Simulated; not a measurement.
# TaF3: trial inputs, part 2 of 2

The task: vary one input for TaF3 at random, run each variation, and where one fails, undo its changes one group at a time.

DFT PBE, scalar-relativistic, plane waves, PAW for the reference; the trials change it, as their inputs show.

These settings were drawn at random to show what each does; none of the numbers is a converged property of the crystal.

The input of step 2, to which the differences refer:

```yaml
crystal:
  lattice:
    - [3.9012, 0.0, 0.0]
    - [0.0, 3.9012, 0.0]
    - [0.0, 0.0, 3.9012]
  atoms:
    - { symbol: Ta, position: [0.0, 0.0, 0.0] }
    - { symbol: F, position: [0.5, 0.0, 0.0] }
    - { symbol: F, position: [0.0, 0.5, 0.0] }
    - { symbol: F, position: [0.0, 0.0, 0.5] }
basis:
  ecutwfc: 420
kpoints:
  mp_grid: { grid: [6, 6, 6] }
hamiltonian:
  xc: pbe
scf:
  occupations: { method: gaussian, width: 0.1 }
output:
  forces: true
  stress: true
  eigenvalues: true
```

### Step 6. Trial 4

input.yaml, as its differences from that of step 2:

```diff
@@ -11,9 +11,12 @@
 basis:
-  ecutwfc: 420
+  ecutwfc: 530
 kpoints:
-  mp_grid: { grid: [6, 6, 6] }
+  mp_grid: { kspacing: 0.75 }
 hamiltonian:
   xc: pbe
+  hubbard: { sites: [{ species: Ta, l: d, u_eff: 9.9 }] }
+  dispersion: d4
 scf:
   occupations: { method: gaussian, width: 0.1 }
+  max_iter: 60
 output:
```

The run is started by

```bash
$ dft run input.yaml --threads 1 --pin off --max-ram 1331MiB --backend cpu --events-out ev --progress --plain --runs-dir out
```

The log of the run, shortened:

```text
Warning: RAYON_NUM_THREADS=1 ignored (pool sized by the plan → 1); use --threads N
Ta: projections on atomic orbitals take those of the free atom [Kr 4d10 4f14] 5s2 5p6 5d3 6s2, of charge +0.00 (hamiltonian.pseudopotentials.projection_atoms); the dataset's partial waves leave at most 6.0e-5 of an orbital's norm unspanned inside its sphere
F: projections on atomic orbitals take those of the free atom [He] 2s2 2p5, of charge +0.00 (hamiltonian.pseudopotentials.projection_atoms); the dataset's partial waves leave at most 1.6e-8 of an orbital's norm unspanned inside its sphere
[...]
Pseudopotentials: kind: paw
Pseudopotential: Ta, paw, valence charge 13, recommended cutoff 420 eV (normal), Ta.paw
Pseudopotential: F, paw, valence charge 7, recommended cutoff 420 eV (normal), F.paw
Functional definition: PBE
[...]
Crystal: 4 atoms, lattice volume = 59.374 Å³
[...]
SCF converged after 17 iterations
Free energy (F): -12347.573262 eV
[...]
E sigma→0 (E₀):  -12347.540086 eV
Entropy (-TS):   -0.066350 eV (-16.588 meV/atom)
Fermi energy:    10.662908 eV
[...]
--- Forces (eV/Å), atoms counted from 1 ---
  atom   1  Ta     0.00000000    -0.00000000     0.00000000
  atom   2  F      0.00000000    -0.00000000     0.00000000
  atom   3  F      0.00000000     0.00000000    -0.00000000
  atom   4  F      0.00000000    -0.00000000     0.00000000
[...]
--- Stress (GPa, compression-positive) ---
       31.416371      -0.000000       0.000000
       -0.000000      31.416371       0.000000
        0.000000       0.000000      31.416371
  P = ⅓ Tr σ = 31.4164 GPa (314.164 kbar)
--- Band table (eV) ---
  k-point 0: bands = ["-60.4471", "-27.2590", "-27.2590", "-27.2590", "-18.6218", "-17.8396", "-17.8396", "0.2469", "0.2469", "0.2469", "1.2336", "1.2336", "1.2336", "1.2678", "1.2678", "1.2678", "9.4646", "9.4646", "9.4646", "9.7861", "15.0280"]
[...]
Occupation matrices written to <dir>
```

Wall time 1.2 s (1 thread of an x86-64 CPU, shared host); peak memory 0.35 GiB.

The run converges in 17 SCF iterations on 4 irreducible k-points: pressure 31.42 GPa, no gap on the mesh. It warns that the count of filled bands differs between k-points. Under a U the state reached may not be the lowest.

### Step 7. Trial 5

input.yaml, as its differences from that of step 2:

```diff
@@ -15,5 +15,7 @@
 hamiltonian:
-  xc: pbe
+  xc: revpbe
 scf:
-  occupations: { method: gaussian, width: 0.1 }
+  occupations: { method: methfessel_paxton, width: 0.0052 }
+  max_iter: 80
+  convergence: { dr2_threshold: "1e-8 eV" }
 output:
```

The run is started by

```bash
$ dft run input.yaml --threads 1 --pin off --max-ram 1331MiB --backend cpu --events-out ev --progress --plain --runs-dir out
```

The log of the run, shortened:

```text
Warning: output.stress: scf.convergence.dr2_threshold = 1e-8 eV is looser than the 4e-10 eV advised for a printed stress (1e-10 eV for each atom of the cell: 4). What an SCF threshold leaves in a stress goes as its square root, and in the free energy as the threshold itself, and one [...]
Warning: RAYON_NUM_THREADS=1 ignored (pool sized by the plan → 1); use --threads N
[...]
Pseudopotentials: kind: paw
Pseudopotential: Ta, paw, valence charge 13, recommended cutoff 420 eV (normal), Ta.paw
Pseudopotential: F, paw, valence charge 7, recommended cutoff 420 eV (normal), F.paw
Functional definition: revPBE
[...]
Crystal: 4 atoms, lattice volume = 59.374 Å³
Basis set: ecut = 420 eV, 1189 PW (Γ), exchange–correlation on 54×54×54 points (8 copies of the dense FFT grid, shifted against one another)
Bands: 21, of which v1, the nominal top of the filled ones, is band 17 counted from 1 (16 counted from 0)
Symmetry: 48 space group operations
Space group: Pm-3m (ITA 221), of the structure as read, at distance tolerance 3.9e-5 Å
k-points: 20 of 216
[...]
SCF converged after 9 iterations
Stability not checked: this state was not tested for a lower state beside it, because cold or Methfessel-Paxton smearing, or corrected tetrahedra, fill the levels in a way that the test cannot read (fill_not_monotonic; see scf.lower_state_search)
Free energy (F): -12371.053860 eV
[...]
E sigma→0 (E₀):  -12371.053849 eV
Entropy (-TS):   -0.000044 eV (-0.011 meV/atom)
Fermi energy:    10.535419 eV
[...]
--- Forces (eV/Å), atoms counted from 1 ---
  atom   1  Ta    -0.00000000    -0.00000000     0.00000000
  atom   2  F      0.00000000    -0.00000000    -0.00000000
  atom   3  F      0.00000000    -0.00000000     0.00000000
  atom   4  F      0.00000000    -0.00000000    -0.00000000
[...]
--- Stress (GPa, compression-positive) ---
       28.483875      -0.000000       0.000000
       -0.000000      28.483875       0.000000
        0.000000      -0.000000      28.483875
  P = ⅓ Tr σ = 28.4839 GPa (284.839 kbar)
--- Band table (eV; the first three rows and the last of 20) ---
  k-point 0: bands = ["-59.6363", "-26.5199", "-26.5199", "-26.5199", "-18.7725", "-18.4794", "-18.4794", "0.2433", "0.2433", "0.2433", "1.1326", "1.1326", "1.1326", "1.1977", "1.1977", "1.1977", "9.2583", "9.2583", "9.2583", "10.1659", "13.1389"]
[...]
```

It took 0.8 s on 1 thread of an x86-64 CPU, shared host; peak memory 0.37 GiB.

The run converges in 9 SCF iterations on 20 irreducible k-points: pressure 28.48 GPa, no gap on the mesh. It warns that the typed SCF threshold is loose for the stress.

### Step 8. Trial 6

input.yaml, as its differences from that of step 2:

```diff
@@ -15,5 +15,8 @@
 hamiltonian:
-  xc: pbe
+  xc: lda
+  dispersion: none
 scf:
   occupations: { method: gaussian, width: 0.1 }
+  algorithm: fast
+  max_iter: 71
 output:
```

The run is started by

```bash
$ dft run input.yaml --threads 1 --pin off --max-ram 1331MiB --backend cpu --events-out ev --progress --plain --runs-dir out
```

The log of the run:

```text
Error: YAML parse error: error: line 20 column 14: unknown variant `fast`, expected one of auto, density_mixing, direct_min
  --> <input>:20:14
   |
18 | scf:
19 |   occupations: { method: gaussian, width: 0.1 }
20 |   algorithm: fast
   |              ^ unknown variant `fast`, expected one of auto, density_mixing, direct_min
21 |   max_iter: 71
22 | output:
   |
```

Wall time 0.01 s (1 thread, shared host); peak memory 0.06 GiB.

The program refuses the input.

### Step 9. Trial 6, with the solver set back

input.yaml, as its differences from that of step 8:

```diff
@@ -19,3 +19,2 @@
   occupations: { method: gaussian, width: 0.1 }
-  algorithm: fast
   max_iter: 71
```

The run is started by

```bash
$ dft run input.yaml --threads 1 --pin off --max-ram 1331MiB --backend cpu --events-out ev --progress --plain --runs-dir out
```

The log of the run, shortened:

```text
[...]
SCF converged after 7 iterations
Free energy (F): -12064.826733 eV
[...]
E sigma→0 (E₀):  -12064.818600 eV
Entropy (-TS):   -0.016266 eV (-4.066 meV/atom)
Fermi energy:    9.738075 eV
[...]
--- Forces (eV/Å), atoms counted from 1 ---
  atom   1  Ta     0.00000000     0.00000000     0.00000000
  atom   2  F     -0.00000000    -0.00000000    -0.00000000
  atom   3  F      0.00000000     0.00000000     0.00000000
  atom   4  F      0.00000000     0.00000000     0.00000000
[...]
--- Stress (GPa, compression-positive) ---
       15.611355       0.000000       0.000000
       -0.000000      15.611355       0.000000
       -0.000000       0.000000      15.611355
  P = ⅓ Tr σ = 15.6114 GPa (156.114 kbar)
--- Band table (eV; the first three rows and the last of 20) ---
  k-point 0: bands = ["-60.3828", "-27.2420", "-27.2420", "-27.2420", "-18.9091", "-18.5855", "-18.5855", "-0.3980", "-0.3980", "-0.3980", "0.5522", "0.5522", "0.5522", "0.5885", "0.5885", "0.5885", "8.4362", "8.4362", "8.4362", "9.0406", "12.3088"]
[...]
```

Wall time 0.69 s (1 thread of an x86-64 CPU, shared host); peak memory 0.36 GiB.

The run converges in 7 SCF iterations on 20 irreducible k-points: pressure 15.61 GPa, no gap on the mesh.

### Step 10. Trial 7

input.yaml, as its differences from that of step 2:

```diff
@@ -11,3 +11,3 @@
 basis:
-  ecutwfc: 420
+  ecutwfc: "22 Ry"
 kpoints:
@@ -16,4 +16,5 @@
   xc: pbe
+  hubbard: { sites: [{ species: Ta, l: d, u_eff: 2.1 }], projectors: atomic }
 scf:
-  occupations: { method: gaussian, width: 0.1 }
+  occupations: { method: gaussian, width: 0.015 }
 output:
```

The run is started by

```bash
$ dft run input.yaml --threads 1 --pin off --max-ram 1331MiB --backend cpu --events-out ev --progress --plain --runs-dir out
```

The log of the run, shortened:

```text
Warning: basis.ecutwfc = 299.325248705868 eV is below the records' recommended 420 eV, and the density's cutoff is lower with it unless basis.ecutrho_ratio is high enough to keep the records' density cutoff: compare with a run at a higher cutoff
Warning: RAYON_NUM_THREADS=1 ignored (pool sized by the plan → 1); use --threads N
[...]
Pseudopotentials: kind: paw
Pseudopotential: Ta, paw, valence charge 13, recommended cutoff 420 eV (normal), Ta.paw
Pseudopotential: F, paw, valence charge 7, recommended cutoff 420 eV (normal), F.paw
Functional definition: PBE
[...]
Crystal: 4 atoms, lattice volume = 59.374 Å³
Basis set: ecut = 299.325248705868 eV, 739 PW (Γ), exchange–correlation on 48×48×48 points (8 copies of the dense FFT grid, shifted against one another)
Bands: 21, of which v1, the nominal top of the filled ones, is band 17 counted from 1 (16 counted from 0)
Symmetry: 48 space group operations
Space group: Pm-3m (ITA 221), of the structure as read, at distance tolerance 3.9e-5 Å
k-points: 20 of 216
[...]
SCF iter  11: F=-12353.209021 eV  HF=-12353.209021 eV  |F-HF|=9.84e-8  |Δ(HF+E_count)|=   2.50e-6  Δρ=9.66e-6  dr2=9.52e-9  ethr=2.94e-10  ⟨swp⟩=5.5  Hψ=2056  notcnv=0
[...]
SCF converged after 11 iterations
Free energy (F): -12353.209021 eV
[...]
E sigma→0 (E₀):  -12353.208876 eV
Entropy (-TS):   -0.000290 eV (-0.072 meV/atom)
Fermi energy:    10.201822 eV
[...]
--- Forces (eV/Å), atoms counted from 1 ---
  atom   1  Ta    -0.00000000    -0.00000000     0.00000000
  atom   2  F     -0.00000000     0.00000000    -0.00000000
  atom   3  F      0.00000000    -0.00000000     0.00000000
  atom   4  F     -0.00000000    -0.00000000    -0.00000000
[...]
--- Stress (GPa, compression-positive) ---
       24.802693       0.000000       0.000000
        0.000000      24.802693       0.000000
        0.000000       0.000000      24.802693
  P = ⅓ Tr σ = 24.8027 GPa (248.027 kbar)
--- Band table (eV; the first three rows and the last of 20) ---
  k-point 0: bands = ["-59.9632", "-26.8289", "-26.8289", "-26.8289", "-19.0072", "-18.6750", "-18.6750", "-0.0379", "-0.0379", "-0.0379", "0.8836", "0.8836", "0.8836", "0.9509", "0.9509", "0.9509", "8.9435", "8.9435", "8.9435", "9.6952", "12.8862"]
[...]
Occupation matrices written to <dir>
```

Wall time 0.68 s (1 thread of an x86-64 CPU, shared host); peak memory 0.33 GiB.

The run converges in 11 SCF iterations on 20 irreducible k-points: pressure 24.80 GPa, no gap on the mesh. It warns that the cutoff lies under the recommended one; that the count of filled bands differs between k-points. Under a U the state reached may not be the lowest.

### Step 11. Summary of the trials

This closing draws on all 2 parts.

| trial | keys drawn | first outcome | set back | last run, energy against the reference (per atom) | its CPU time |
| --- | --- | --- | --- | --- | --- |
| 1 | the SCF limits, the occupations, the outputs asked, the density cutoff | converged | none | 0.51 meV | 1.4 s |
| 2 | the charge, the k-points | converged | none | n/a | 0.58 s |
| 3 | the dispersion correction | converged | none | n/a | 0.61 s |
| 4 | the Hubbard term, the dispersion correction, the wavefunction cutoff, the SCF limits, the k-points | converged | none | n/a | 1.1 s |
| 5 | the SCF limits, the occupations, the functional | converged | none | n/a | 0.78 s |
| 6 | the dispersion correction, the solver, the functional | refused | the solver | n/a | 0.67 s |
| 7 | the Hubbard term, the wavefunction cutoff, the occupations | converged | none | n/a | 0.66 s |

Of the 7 drawn inputs in this table 6 converged at once. Energies (at zero smearing) are compared only where functional, U, dispersion, potentials, charge, fields and number of atoms are the reference's. The inputs are trials, many of them unsound on purpose. Their numbers show the effect of the settings and aren't properties of the material.
